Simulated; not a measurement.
**BeH2+ (doublet): from Hartree-Fock to the top rungs at distance Be1–H2 = 1.907 Å, cc-pVQZ**

How much of the correlation energy of BeH2+ (doublet) does each wave-function method recover here?

The runs use an electronic-structure code, Gaussian basis; cc-pVQZ, core rule «outside noble gas», up to 1 orbitals frozen.

To be run: UHF; CCSD(T) on ROHF; CCSD(T) on UHF; CCSDT on ROHF; Full CI.

42 further runs of the same task are left out: 39 that didn't finish, 3 set aside as unsound or not needed. Runs told in other sessions of the task aren't counted.

**1. The system**

The geometry derives from a PBE0/def2-TZVP stationary point (not a proven minimum). One bond is set to the value named and the two fragments are kept rigid.

3 atoms, charge 1, spin multiplicity 2.

Atoms are counted from 1 here; the program's logs count them from 0.

Bond lengths: Be1–H3 1.411 Å.

As a file:

```xyz
3
charge 1, multiplicity 2
Be    0.0000   -0.2301    0.0295
H     0.0000    1.2167   -1.2129
H     0.0000    0.8406    0.9490
```

In the tables R marks a restricted open-shell determinant and U an unrestricted one; energies count from the table's Hartree-Fock row.

**2. UHF**

The input, in.yaml:

```yaml
crystal:
  periodic: [false, false, false]
  atoms:
    - {symbol: Be, position_ang: [0.000000, -0.230089, 0.029518]}
    - {symbol: H, position_ang: [0.000000, 1.216654, -1.212893]}
    - {symbol: H, position_ang: [0.000000, 0.840614, 0.948963]}
basis:
  gaussian: {orbitals: cc-pVQZ}
total_charge: 1
magnetization: {spin_polarized: true, initial_magnetization: 1}
hamiltonian: {xc: hf}
output: {orbitals: {seedname: orbitals}}
```

On the command line:

```bash
dft run in.yaml --threads 1 --pin off --events-out ev --progress --plain --max-ram 2393MiB
```

The log of the run:

```text
Functional definition: HF
  name "HF"
  cite "Fock, Z. Phys. 61, 126 (1930) doi:10.1007/BF01340294"
  parent pbe
  exchange = exact_x
  correlation = 0
318 factors; their error is unknown
mean field evaluation 1: about -417.2510 eV, gradient 6.8e0 eV
mean field evaluation 2: about -417.8126 eV, gradient 2.7e0 eV
mean field evaluation 4: about -417.9821 eV, gradient 3.1e-1 eV
mean field evaluation 8: about -417.9841 eV, gradient 9.0e-2 eV
mean field -417.98423103 eV, -15.3606371704 hartree, gradient 1.8e-5 eV, S^2 0.779254; 0 other end points of the search recorded, 0 dependent functions left out
reference -417.98423103 eV, -15.3606371704 hartree; 3, 2 occupied and 112, 113 virtual orbitals, 318 factors
Total energy: -417.98423103 eV, -15.3606371704 hartree
```

It took 0.3 s on 1 thread of Arm Neoverse V1, shared host.

From the report: ⟨S²⟩ of the determinant 0.779 (pure doublet: 0.75).

**3. CCSD(T) on ROHF**

in.yaml: that of step 2 with these lines changed.

```diff
@@ -9,4 +9,3 @@
 total_charge: 1
-magnetization: {spin_polarized: true, initial_magnetization: 1}
-hamiltonian: {xc: hf}
-output: {orbitals: {seedname: orbitals}}
+magnetization: {spin_polarized: false, initial_magnetization: 1}
+correlation: {method: ccsd_t, electrons: outside_noble_gas}
```

Launched as before.

The log of the run, shortened:

```text
Functional definition: HF
  name "HF"
  cite "Fock, Z. Phys. 61, 126 (1930) doi:10.1007/BF01340294"
  parent pbe
[...]
674 factors; integrals over basis functions are off by at most 1.0e-3 eV
[...]
mean field -417.90065214 eV, -15.3575657029 hartree, gradient 3.5e-6 eV, S^2 0.750000; 0 other end points of the search recorded, 0 dependent functions left out
[...]
1 core orbitals not correlated: weight in the atoms' cores, before any rotation towards them, 1.000 or more for the frozen orbitals, at most 0.000 for the correlated occupied ones
reference -417.90065214 eV, -15.3575657029 hartree; 2, 1 occupied and 112, 113 virtual orbitals, 674 factors
second order -0.98587638 eV of doubles, -0.03013387 eV of singles
cycle   1  -1.18860657 eV  change   -1.7e-1 eV  update   4.5e-2
[...]
cycle  14  -1.34820252 eV  change   -2.7e-7 eV  update   2.0e-6
perturbative correction -0.01518629 eV, -0.0005580859 hartree
Total energy: -419.26404095 eV, -15.4076693177 hartree
```

It took 4.5 s on 1 thread of Arm Neoverse V1, shared host; peak memory 0.65 GiB.

From the report: correlation -1.3634 eV; T1 0.057; largest double amplitude 0.05.

**4. CCSD(T) on UHF**

in.yaml: that of step 3 with these lines changed.

```diff
@@ -9,3 +9,3 @@
 total_charge: 1
-magnetization: {spin_polarized: false, initial_magnetization: 1}
+magnetization: {spin_polarized: true, initial_magnetization: 1}
 correlation: {method: ccsd_t, electrons: outside_noble_gas}
```

Launched as before.

The log of the run, shortened:

```text
Functional definition: HF
  name "HF"
  cite "Fock, Z. Phys. 61, 126 (1930) doi:10.1007/BF01340294"
  parent pbe
[...]
674 factors; integrals over basis functions are off by at most 1.0e-3 eV
[...]
mean field -417.98423517 eV, -15.3606373227 hartree, gradient 6.5e-6 eV, S^2 0.779254; 0 other end points of the search recorded, 0 dependent functions left out
1 core orbitals not correlated: weight in the atoms' cores, before any rotation towards them, 1.000 or more for the frozen orbitals, at most 0.000 for the correlated occupied ones
reference -417.98423517 eV, -15.3606373227 hartree; 2, 1 occupied and 112, 113 virtual orbitals, 674 factors
second order -0.95820866 eV of doubles, -0.00000000 eV of singles
cycle   1  -1.12591052 eV  change   -1.7e-1 eV  update   4.1e-2
[...]
cycle  14  -1.26870526 eV  change    1.1e-6 eV  update   2.9e-6
perturbative correction -0.01237891 eV, -0.0004549164 hartree
Total energy: -419.26531934 eV, -15.4077162975 hartree
```

Run time: 4.4 s. Hardware: 1 thread of Arm Neoverse V1, shared host; peak memory 0.65 GiB.

From the report: ⟨S²⟩ of the determinant 0.779 (pure doublet: 0.75); correlation -1.2811 eV; T1 0.029; largest double amplitude 0.05.

**5. CCSDT on ROHF**

in.yaml: that of step 4 with these lines changed.

```diff
@@ -9,3 +9,3 @@
 total_charge: 1
-magnetization: {spin_polarized: true, initial_magnetization: 1}
-correlation: {method: ccsd_t, electrons: outside_noble_gas}
+magnetization: {spin_polarized: false, initial_magnetization: 1}
+correlation: {method: ccsdt, electrons: outside_noble_gas}
```

Same command.

The log of the run:

```text
Functional definition: HF
  name "HF"
  cite "Fock, Z. Phys. 61, 126 (1930) doi:10.1007/BF01340294"
  parent pbe
  exchange = exact_x
  correlation = 0
1368 factors; integrals over basis functions are off by at most 2.0e-7 eV
mean field evaluation 1: about -417.2638 eV, gradient 7.2e0 eV
mean field evaluation 2: about -417.2639 eV, gradient 7.2e0 eV
mean field evaluation 4: about -417.8573 eV, gradient 1.4e0 eV
mean field evaluation 8: about -417.9007 eV, gradient 2.2e-4 eV
mean field evaluation 16: about -417.8984 eV, gradient 3.9e-1 eV
mean field -417.90065200 eV, -15.3575656978 hartree, gradient 3.5e-6 eV, S^2 0.750000; 0 other end points of the search recorded, 0 dependent functions left out
mean field evaluation 32: about -417.9842 eV, gradient 2.6e-3 eV
1 core orbitals not correlated: weight in the atoms' cores, before any rotation towards them, 1.000 or more for the frozen orbitals, at most 0.000 for the correlated occupied ones
reference -417.90065200 eV, -15.3575656978 hartree; 2, 1 occupied and 112, 113 virtual orbitals, 1368 factors
Error: with its amplitudes the run needs 2.49 GiB of memory by its plan, which may be too low or too high, and 2.33 GiB are given
refused for memory
```

Run time: 6.5 s. Hardware: 1 thread of Arm Neoverse V1, shared host.

The run was refused for memory; it gives no energy for the table.

**6. Full CI**

in.yaml: that of step 5 with these lines changed.

```diff
@@ -10,2 +10,2 @@
 magnetization: {spin_polarized: false, initial_magnetization: 1}
-correlation: {method: ccsdt, electrons: outside_noble_gas}
+correlation: {method: fci, electrons: outside_noble_gas}
```

Same command.

The log of the run:

```text
Functional definition: HF
  name "HF"
  cite "Fock, Z. Phys. 61, 126 (1930) doi:10.1007/BF01340294"
  parent pbe
  exchange = exact_x
  correlation = 0
1368 factors; integrals over basis functions are off by at most 2.0e-7 eV
mean field evaluation 1: about -417.2638 eV, gradient 7.2e0 eV
mean field evaluation 2: about -417.2639 eV, gradient 7.2e0 eV
mean field evaluation 4: about -417.8573 eV, gradient 1.4e0 eV
mean field evaluation 8: about -417.9007 eV, gradient 2.2e-4 eV
mean field -417.90065200 eV, -15.3575656978 hartree, gradient 3.5e-6 eV, S^2 0.750000; 0 other end points of the search recorded, 0 dependent functions left out
mean field evaluation 16: about -417.9586 eV, gradient 8.3e-1 eV
1 core orbitals not correlated: weight in the atoms' cores, before any rotation towards them, 1.000 or more for the frozen orbitals, at most 0.000 for the correlated occupied ones
reference -417.90065200 eV, -15.3575656978 hartree; 2, 1 occupied and 112, 113 virtual orbitals, 1368 factors
Error: with vectors over 375994 determinants and the model space of their search the run needs 3.04 GiB of the host's memory, and 2.33 GiB are given
refused for memory
```

Wall time 7 s (1 thread of Arm Neoverse V1, shared host); peak memory 0.65 GiB.

The run was refused for memory; it gives no energy for the table.

**7. Misses and costs**

No level here is safe as a reference; RCCSD(T) serves as a yardstick only. Rows without a time are mean-field rows or come out of runs for another level: lower rungs of the coupled-cluster runs, or the Hartree-Fock search.

```csv
method,energy from the lowest ROHF (meV),from RCCSD(T) (meV),time
ROHF,0.0,+1363.4,
UHF,-83.6,+1279.8,
RMP2,-1016.0,+347.4,
UMP2,-1041.8,+321.6,
RCCSD,-1348.2,+15.2,
UCCSD,-1352.3,+11.1,
RCCSD(T),-1363.4,0,4.5 s
UCCSD(T),-1364.7,-1.3,4.4 s
```

**8. Outcome**

```
                    quantity       value
RCCSD(T) from the ROHF energy  -1.3634 eV
          RMP2 from RCCSD(T)  +347.4 meV
          UMP2 from RCCSD(T)  +321.6 meV
         RCCSD from RCCSD(T)   +15.2 meV
      UCCSD(T) from RCCSD(T)    -1.3 meV
               T1 diagnostic       0.057
```

What this shows: UCCSD(T) lands -1.3 meV from the yardstick (0.1 % of the correlation energy). Warnings: large T1 diagnostic.
